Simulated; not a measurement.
# MoP: response to strain, part 2 of 2

Aim: deform MoP (zz strain of +1 %) and compute stress, forces and field gradients with LAPW, PAW and all-electron datasets made for the crystal.

DFT PBEsol; a database cell (COD). «Crystal datasets» are all-electron PAW datasets made for this crystal. The steps go on from the part before.

**5. All-electron PAW on datasets made for the crystal**

input.yaml reads:

```yaml
crystal:
  lattice:
    - [3.2230000535, 0.0, 0.0]
    - [-1.6115000268, 2.7911999227, 0.0]
    - [0.0, 0.0, 3.22291]
  atoms:
    - { symbol: Mo, position: [0.0, 0.0, 0.0] }
    - { symbol: P, position: [0.3333333333, 0.6666666667, 0.5] }
kpoints:
  mp_grid: { grid: [15, 15, 13] }
scf:
  occupations: { method: fermi_dirac, width: 0.08 }
hamiltonian:
  xc: pbesol
  pseudopotentials: { kind: all_electron, datasets: crystal }
output:
  forces: true
  stress: true
  eigenvalues: true
  efg: { contact_densities: true }
```

Command:

```console
$ dft run input.yaml --threads 1 --pin off --max-ram 3072MiB --backend cpu --events-out ev --progress --plain --runs-dir out
```

Log:

```text
hamiltonian.pseudopotentials.datasets: crystal makes datasets for this crystal and solves the spheres of its atoms anew in each pass: cutoff 300.0 eV, the density's 1200.0 eV; for an error of 0.50 meV an atom under PBE, 1.0 meV for the cell; an energy difference from a run of another recipe may be off by several times the error for the cell, under r2SCAN by more, where some 0.1 meV an atom stays at smaller errors; P in spheres of 1.085 Å, 5 of its electrons in bands; Mo in spheres of 1.376 Å, 6 of its electrons in bands, 8 on its site; only band paths and densities of states list, in semicore columns, the levels of the semicore shells that are solved separately: 4s of Mo, 4p of Mo
band count auto-derived: 11 (N_el = 11.0; filled up to band 6; 10 by the electrons, moments and atoms)
Mo: output.efg is read without spin–orbit coupling, which moves field gradients at and beside such atoms by some per cent and up to a factor of two; PAW files take it under magnetization.noncollinear and magnetization.spin_orbit
Engine: dft
Pseudopotentials: kind: all_electron
Pseudopotential: Mo, paw, valence charge 14, recommended cutoff 300 eV (normal), Koelling and Harmon's equation, gaussian nucleus
Pseudopotential: P, paw, valence charge 5, recommended cutoff 300 eV (normal), Koelling and Harmon's equation, gaussian nucleus
Functional definition: PBEsol
  exchange = pbesol_x
  correlation = pbesol_c
Crystal: 2 atoms, lattice volume = 28.993 Å³
Basis set: ecut = 300 eV, 339 PW (Γ), exchange–correlation on 40×40×40 points (8 copies of the dense FFT grid, shifted against one another)
Bands: 11, of which v1, the nominal top of the filled ones, is band 6 counted from 1 (5 counted from 0)
Symmetry: 12 space group operations
Space group: P-6m2 (ITA 187), of the structure as read, at distance tolerance 3.1e-5 Å
k-points: 189 of 2925 (time reversal used)
Non-local potential: Mo, projectors of the file, l = 0: 1, l = 1: 1, l = 2: 2
Non-local potential: P, projectors of the file, l = 0: 1, l = 1: 1
PAW form: soft (Blöchl's): semilocal exchange-correlation on the pseudo side does not see the compensation charge
PAW one-centre angular grid: Mo, 590 points (default); XC on its mesh's 1883 points in the sphere
PAW one-centre angular grid: P, 110 points (default); XC on its mesh's 1913 points in the sphere
Initial density: superposition of atomic densities (neutral atoms: chi_scale 0, normalization atom)
Initial wavefunctions: pseudopotential atomic-orbital guess
Functional: x = pbesol(κ = 0.804, μ = 0.12345679012345678), c = pbesol(β = 0.046)
iter 1 solved again at ethr=3.67e-2 eV; its pass at ethr=1.00e-1 eV (dr2=4.03e0 eV) is discarded
SCF iter   1: F=—  HF=-119415.365379 eV  |F-HF|=—  |Δ(HF+E_count)|=         —  Δρ=1.15e-1  dr2=5.20e0  ethr=3.67e-2  ⟨swp⟩=3.0  Hψ=13468  notcnv=0
preconditioner: auto → none  [metal: Δε(μ)=0.005 eV  Ē_g=10.059 eV  σ=0.080 eV  W_gap=0.02  n_scr=8 (ndim 8)  ℏωp=22.9 eV  f_vac=0.003  D(μ)=0.91/eV (n_scr^D=8)  sad-step TF]
SCF iter   2: F=—  HF=-119414.413330 eV  |F-HF|=—  |Δ(HF+E_count)|=   9.52e-1  Δρ=4.79e-2  dr2=7.86e-1  ethr=3.67e-2  ⟨swp⟩=2.0  Hψ=4159  notcnv=0
SCF iter   3: F=—  HF=-119414.205475 eV  |F-HF|=—  |Δ(HF+E_count)|=   2.08e-1  Δρ=1.92e-2  dr2=1.53e-1  ethr=7.15e-3  ⟨swp⟩=3.0  Hψ=5750  notcnv=0  defer=1
SCF iter   4: F=—  HF=-119414.188183 eV  |F-HF|=—  |Δ(HF+E_count)|=   1.73e-2  Δρ=1.02e-2  dr2=4.81e-2  ethr=1.39e-3  ⟨swp⟩=3.0  Hψ=5251  notcnv=0  defer=3
iter 5 solved again at ethr=4.34e-5 eV; its pass at ethr=4.38e-4 eV (dr2=4.78e-3 eV) is discarded
SCF iter   5: F=—  HF=-119414.177826 eV  |F-HF|=—  |Δ(HF+E_count)|=   1.04e-2  Δρ=3.25e-3  dr2=4.79e-3  ethr=4.34e-5  ⟨swp⟩=2.0  Hψ=11401  notcnv=0  defer=5
SCF iter   6: F=—  HF=-119414.176791 eV  |F-HF|=—  |Δ(HF+E_count)|=   1.04e-3  Δρ=9.21e-4  dr2=3.94e-4  ethr=4.34e-5  ⟨swp⟩=2.0  Hψ=3204  notcnv=0  defer=5
SCF iter   7: F=—  HF=-119414.176747 eV  |F-HF|=—  |Δ(HF+E_count)|=   4.43e-5  Δρ=1.53e-4  dr2=7.46e-6  ethr=3.59e-6  ⟨swp⟩=3.0  Hψ=3671  notcnv=0  defer=3
SCF iter   8: F=—  HF=-119414.176749 eV  |F-HF|=—  |Δ(HF+E_count)|=   1.70e-6  Δρ=4.06e-5  dr2=4.33e-7  ethr=6.78e-8  ⟨swp⟩=3.1  Hψ=4239  notcnv=0  defer=1
SCF iter   9: F=-119414.176749 eV  HF=-119414.176749 eV  |F-HF|=3.53e-8  |Δ(HF+E_count)|=   4.17e-8  Δρ=1.13e-5  dr2=4.12e-8  ethr=3.94e-9  ⟨swp⟩=3.1  Hψ=4167  notcnv=0
SCF 1 converged in 9 iterations: F = -119414.176748 eV  dr2 = 4.12e-8
  Residual-converged pass: ⟨swp⟩=4.3  Hψ=5214  notcnv=0  max |occ|·‖R‖ = 5.3e-6 eV (tolerance 5.3e-6 eV)  dr2=3.76e-8  dr2_onsite=2.51e-8  max |Δocc| = 7.8e-9
SCF converged after 9 iterations
Free energy (F): -119414.176748 eV
Harris-Foulkes:  -119414.176748 eV  (|F-HF|=3.53e-8)
Internal energy: -119414.158175 eV  (E = F + TS)
E sigma→0 (E₀):  -119414.167462 eV
Entropy (-TS):   -0.018573 eV (-9.287 meV/atom)
Past the cutoff: the bands carry plane waves up to 1.75 times it, of which those up to 1.5 times it add -0.000137 eV an atom, each by itself; the spheres take 0.000065 eV an atom off the energy for waves past 1.75 times it
By the cutoff:   a pressure is off by up to 0.005 GPa (1.2 times the spheres' own share and the shells' term, over an atom's volume, and 0.004 GPa: a bound that held against runs at twice the plane waves)
Past the cutoffs: a stress includes 0.0019 GPa for waves and charges beyond them, in addition to the slope of what the spheres take
In the spheres:  the bands' charges fall short by 1.8e-6 e at most (sound up to 1e-3), those of shells solved beside the bands by 5.4e-6 e (sound up to 5e-4)
Fermi energy:    18.898106 eV
--- Per-component energies (eV) ---
  The terms above E_closure are by the made datasets' own strengths, without shells solved beside the bands.
--- Forces (eV/Å), atoms counted from 1 ---
  atom   1  Mo    -0.00000000    -0.00000000     0.00000000
  atom   2  P     -0.00000000    -0.00000000     0.00000000
  max |Σ_I F_I| component: 2.59e-16 eV/Å
--- Stress (GPa, compression-positive) ---
       -4.704370      -0.000000       0.000000
       -0.000000      -4.704370       0.000000
        0.000000       0.000000      -9.088655
  P = ⅓ Tr σ = -6.1658 GPa (-61.658 kbar)
  It holds what live shells' own plane waves past their cutoff add
--- PAW observables at the nuclei: V_zz in 10²¹ V/m², potentials from the cell's mean, atoms counted from 1 ---
  atom   1  Mo V_zz =    +0.939331   η = 0.0000   by run symmetry: allowed
            electrostatic potential = -6356.396020 V   contact ρ = 594344.479130 e/Å³
  atom   2  P  V_zz =    -0.751880   η = 0.0000   by run symmetry: allowed
            electrostatic potential = -1502.079561 V   contact ρ = 15973.094936 e/Å³
--- Band table (eV; the first three rows and the last of 189) ---
  k-point 0: bands = ["5.0358", "14.7298", "15.6874", "15.6874", "18.0708", "19.1574", "19.1574", "22.9844", "22.9844"]
  k-point 1: bands = ["5.1300", "14.6058", "15.7313", "15.7313", "18.0315", "18.9213", "18.9213", "23.1690", "23.1690"]
  k-point 2: bands = ["5.4044", "14.1849", "15.8561", "15.8561", "18.0668", "18.3973", "18.3973", "23.3958", "23.3958"]
  k-point 188: bands = ["8.1449", "12.0965", "13.2838", "15.5494", "17.5488", "20.3782", "22.1170", "23.1041", "23.1205"]
```

Run time: 12 s. Hardware: 1 thread of Intel Xeon 6975P-C (Granite Rapids), shared host; peak memory 0.69 GiB.

This run gives: pressure -6.17 GPa; no gap; Vzz Mo1 0.94 (η = 0.00), P2 -0.75 (η = 0.00) (10²¹ V/m²).

**6. Side by side**

Stress (GPa, compression positive):

| method | xx | yy | zz | yz | xz | xy |
| --- | --- | --- | --- | --- | --- | --- |
| LAPW | -4.71 | -4.71 | -9.09 | 0.00 | 0.00 | 0.00 |
| PAW | -4.73 | -4.73 | -9.13 | 0.00 | 0.00 | 0.00 |
| crystal datasets | -4.70 | -4.70 | -9.09 | 0.00 | 0.00 | 0.00 |

```
          method  pressure (GPa)  Vzz Mo1 (10²¹ V/m²)  Vzz P2 (10²¹ V/m²)  SCF cycles, all passes
            LAPW           -6.17                    –                   –                       7
             PAW           -6.20                 0.99               -0.74                       6
crystal datasets           -6.17                 0.94               -0.75                       9
```

**7. Summary of results**

This closing draws on all 2 parts.

```
                                 quantity                                              value
                                 pressure  LAPW -6.17, PAW -6.20, crystal datasets -6.17 GPa
largest shear or deviatoric stress (LAPW)                                           2.93 GPa
```

The largest part of the stress beyond the pressure is 2.93 GPa in size, in the zz component; the atoms are carried along and not relaxed. No run of the undeformed cell stands beside it, so the pressure holds what the given cell had before the change. PAW: stress within 0.04 GPa of LAPW. Crystal datasets: stress within 0.01 GPa of LAPW.
